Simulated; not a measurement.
# MoH₄+ (sextet): one geometry, many settings

Aim: run MoH₄+ (sextet) at one geometry under a spread of methods and options, and see what each costs and gives.

Computed with an electronic-structure code, Gaussian basis. Level: the settings change from run to run.

24 further runs of the same task are left out: 5 for a known fault of the program, 10 that didn't finish, 9 set aside as unsound or not needed.

**1. The system**

The geometry is a PBE0/def2-TZVP stationary point (not a proven minimum) of the parent state, kept for this charge and spin. No spin-orbit coupling is included. Elements past krypton take def2 core potentials.

5 atoms, charge 1, spin multiplicity 6.

Atoms are counted from 1 here; the program's logs count them from 0.

Bond lengths: Mo1–H2 1.805 Å, Mo1–H3 1.805 Å, Mo1–H4 1.805 Å, Mo1–H5 1.805 Å. Angles: H2–Mo1–H3 90.0°, H2–Mo1–H4 90.0°, H2–Mo1–H5 180.0°, H3–Mo1–H4 180.0°, H3–Mo1–H5 90.0°, H4–Mo1–H5 90.0°.

As a file:

```tsv
atom	x (Å)	y (Å)	z (Å)
Mo1	0.0000	0.0000	0.0000
H2	0.0000	1.2810	1.2713
H3	0.0007	-1.2713	1.2810
H4	-0.0007	1.2713	-1.2810
H5	0.0000	-1.2810	-1.2713
```

**2. CCSD(T) on UHF/def2-SVP**

in.yaml

```yaml
crystal:
  periodic: [false, false, false]
  atoms:
    - {symbol: Mo, position_ang: [0.000000, 0.000000, 0.000000]}
    - {symbol: H, position_ang: [0.000000, 1.281000, 1.271300]}
    - {symbol: H, position_ang: [0.000700, -1.271300, 1.281000]}
    - {symbol: H, position_ang: [-0.000700, 1.271300, -1.281000]}
    - {symbol: H, position_ang: [0.000000, -1.281000, -1.271300]}
basis:
  gaussian: {orbitals: def2-SVP}
total_charge: 1
magnetization: {spin_polarized: true, initial_magnetization: 5}
correlation: {method: ccsd_t, electrons: all}
scf: {lower_state_search: light}
```

Launch:

```sh
dft run in.yaml --threads 1 --pin off --events-out ev --progress --plain --max-ram 2393MiB
```

The program printed (excerpt; [...] marks lines left out):

```text
Functional definition: HF
  name "HF"
  cite "Fock, Z. Phys. 61, 126 (1930) doi:10.1007/BF01340294"
  parent pbe
[...]
535 factors; integrals over basis functions are off by at most 1.6e-3 eV
[...]
mean field -1886.46123955 eV, -69.3261718639 hartree, gradient 1.3e-6 eV, S^2 8.928698; 24 other end points of the search recorded, 0 dependent functions left out
determinant -1886.46123955 eV, -69.3261718639 hartree, with singles and doubles -1894.69548803 eV, -69.6287749145 hartree
determinant -1885.96859551 eV, -69.3080675295 hartree, with singles and doubles -1894.21198715 eV, -69.6110065848 hartree
determinant -1885.95481051 eV, -69.3075609402 hartree, with singles and doubles -1892.72763333 eV, -69.5564575880 hartree
determinant -1885.69486409 eV, -69.2980080854 hartree, with singles and doubles -1894.02849901 eV, -69.6042635201 hartree
determinant -1885.08976479 eV, -69.2757710964 hartree, with singles and doubles -1892.10128107 eV, -69.5334395671 hartree
determinant -1885.00614325 eV, -69.2726980613 hartree, with singles and doubles -1892.04738982 eV, -69.5314591000 hartree
determinant -1884.21730004 eV, -69.2437086083 hartree, with singles and doubles -1891.30983572 eV, -69.5043544867 hartree
determinant -1884.18354611 eV, -69.2424681742 hartree, with singles and doubles -1891.68900228 eV, -69.5182886009 hartree
determinant -1883.79074836 eV, -69.2280331231 hartree, with singles and doubles -1891.21341012 eV, -69.5008109115 hartree
determinant -1883.73886181 eV, -69.2261263275 hartree, with singles and doubles -1891.17569340 eV, -69.4994248475 hartree
determinant -1883.64115313 eV, -69.2225355999 hartree, with singles and doubles -1891.38994387 eV, -69.5072984070 hartree
determinant -1886.46123955 eV, -69.3261718639 hartree, with singles and doubles -1894.70185000 eV, -69.6290087123 hartree
determinant -1885.96859551 eV, -69.3080675295 hartree, with singles and doubles -1894.21355631 eV, -69.6110642502 hartree
reference -1886.46123955 eV, -69.3261718639 hartree; 11, 6 occupied and 40, 45 virtual orbitals, 535 factors
second order -7.38122284 eV of doubles, -0.00000000 eV of singles
cycle   1  -8.24061071 eV  change   -2.6e-7 eV  update   3.2e-6
perturbative correction -0.30695484 eV, -0.0112803822 hartree
Total energy: -1895.00880509 eV, -69.6402891039 hartree
```

Wall time 17 s (1 thread of Arm Neoverse V2, shared host).

From the report: ⟨S²⟩ of the determinant 8.929 (pure sextet: 8.75); correlation -8.5476 eV; T1 0.033; largest double amplitude 0.07.

**3. MP2 on ROHF/def2-SVP**

in.yaml, as its differences from that of step 2:

```diff
@@ -11,4 +11,5 @@
 total_charge: 1
-magnetization: {spin_polarized: true, initial_magnetization: 5}
-correlation: {method: ccsd_t, electrons: all}
-scf: {lower_state_search: light}
+magnetization: {spin_polarized: false, initial_magnetization: 5}
+correlation: {method: mp2, electrons: outside_noble_gas}
+scf: {lower_state_search: off}
+output: {forces: true}
```

The command is unchanged.

The program printed (excerpt; [...] marks lines left out):

```text
Functional definition: HF
  name "HF"
  cite "Fock, Z. Phys. 61, 126 (1930) doi:10.1007/BF01340294"
  parent pbe
[...]
535 factors; integrals over basis functions are off by at most 1.6e-3 eV
[...]
mean field -1885.95078319 eV, -69.3074129390 hartree, gradient 4.6e-6 eV, S^2 8.750000; 2 other end points of the search recorded, 0 dependent functions left out
4 core orbitals not correlated: weight in the atoms' cores, before any rotation towards them, 0.999 or more for the frozen orbitals, at most 0.000 for the correlated occupied ones
reference -1885.95078319 eV, -69.3074129390 hartree; 7, 2 occupied and 40, 45 virtual orbitals, 535 factors
second order -3.34532565 eV of doubles, -0.06679192 eV of singles
[...]
WARN: the results are in doubt because the forces break the atoms' symmetry
Total energy: -1889.36290077 eV, -69.4328059471 hartree
Atom 0 at     0.000000     0.000000     0.000000 Å, force    -0.000579     2.110599    -0.008022 eV/Å
Atom 1 at     0.000000     1.281000     1.271300 Å, force    -0.000053    -0.673757    -0.860164 eV/Å
Atom 2 at     0.000700    -1.271300     1.281000 Å, force     0.000238    -0.382992     0.482765 eV/Å
Atom 3 at    -0.000700     1.271300    -1.281000 Å, force     0.000420    -0.667201     0.865262 eV/Å
Atom 4 at     0.000000    -1.281000    -1.271300 Å, force    -0.000026    -0.386650    -0.479840 eV/Å
Dipole moment:     0.000076    -0.275452     0.001047 e Å
In doubt: the forces break the atoms' symmetry
Checks for a lower state left out: starts, cluster_reference, orbital_swaps, neighbouring_geometries, increment
```

Run time: 0.84 s. Hardware: 1 thread of Arm Neoverse V2, shared host.

Mind the lines of doubt at the end of the log.

**4. CCSD on ROHF/def2-SVP**

in.yaml, as its differences from that of step 3:

```diff
@@ -12,4 +12,4 @@
 magnetization: {spin_polarized: false, initial_magnetization: 5}
-correlation: {method: mp2, electrons: outside_noble_gas}
-scf: {lower_state_search: off}
-output: {forces: true}
+hamiltonian: {pseudopotentials: {relativity: none}}
+correlation: {method: ccsd, electrons: all}
+accuracy: high
```

Launched as before.

The program printed (excerpt; [...] marks lines left out):

```text
Functional definition: HF
  name "HF"
  cite "Fock, Z. Phys. 61, 126 (1930) doi:10.1007/BF01340294"
  parent pbe
[...]
1162 factors; integrals over basis functions are off by at most 3.1e-9 eV
[...]
mean field -1885.95084864 eV, -69.3074153443 hartree, gradient 2.2e-8 eV, S^2 8.750000; 57 other end points of the search recorded, 0 dependent functions left out
[...]
determinant -1885.95084864 eV, -69.3074153443 hartree, with singles and doubles -1894.62099788 eV, -69.6260374519 hartree
determinant -1885.66845452 eV, -69.2970375518 hartree, with singles and doubles -1894.68773786 eV, -69.6284901008 hartree
determinant -1885.47173270 eV, -69.2898081579 hartree, with singles and doubles -1894.14580537 eV, -69.6085744492 hartree
determinant -1885.43048293 eV, -69.2882922569 hartree, with singles and doubles -1894.16330357 eV, -69.6092174963 hartree
[...]
determinant -1882.47358734 eV, -69.1796283482 hartree, with singles and doubles -1890.77134692 eV, -69.4845653883 hartree
determinant -1885.95084864 eV, -69.3074153443 hartree, with singles and doubles -1894.65086720 eV, -69.6271351292 hartree
determinant -1885.66845452 eV, -69.2970375518 hartree, with singles and doubles -1894.69089089 eV, -69.6286059725 hartree
determinant -1885.47173270 eV, -69.2898081579 hartree, with singles and doubles -1894.16578696 eV, -69.6093087591 hartree
determinant -1885.43048293 eV, -69.2882922569 hartree, with singles and doubles -1894.17829944 eV, -69.6097685842 hartree
determinant -1885.23662657 eV, -69.2811681673 hartree, with singles and doubles -1894.20431790 eV, -69.6107247452 hartree
reference -1885.66845452 eV, -69.2970375518 hartree; 11, 6 occupied and 40, 45 virtual orbitals, 1162 factors
second order -8.23348315 eV of doubles, -0.33322278 eV of singles
cycle   1  -9.02243607 eV  change    2.9e-7 eV  update   3.0e-6
[...]
cycle  17  -9.02243408 eV  change   4.6e-10 eV  update   1.3e-9
Total energy: -1894.69088860 eV, -69.6286058884 hartree
```

Wall time 54 s (1 thread of Arm Neoverse V2, shared host); peak memory 0.3 GiB.

From the report: correlation -9.0224 eV; T1 0.025; largest double amplitude 0.08.

**5. All runs side by side**

 † marks a result that the program doubts.

```tsv
level	correlated	functions	energy (eV)	time
CCSD(T) on UHF/def2-SVP	all	51	-1895.0088	17 s
MP2 on ROHF/def2-SVP †	outside noble gas	51	-1889.3629	0.84 s
CCSD on ROHF/def2-SVP	all	51	-1894.6909	54 s
```

**6. What came out**

```
quantity                           value
    runs                               3
quickest  MP2 on ROHF/def2-SVP †, 0.84 s
 slowest     CCSD on ROHF/def2-SVP, 54 s
```

**Reading.** Total energies in different bases, with other cores or another treatment of relativity can't be set against each other. CCSD on ROHF/def2-SVP took 64 times as long as MP2 on ROHF/def2-SVP †; the jobs differ in more than the method.
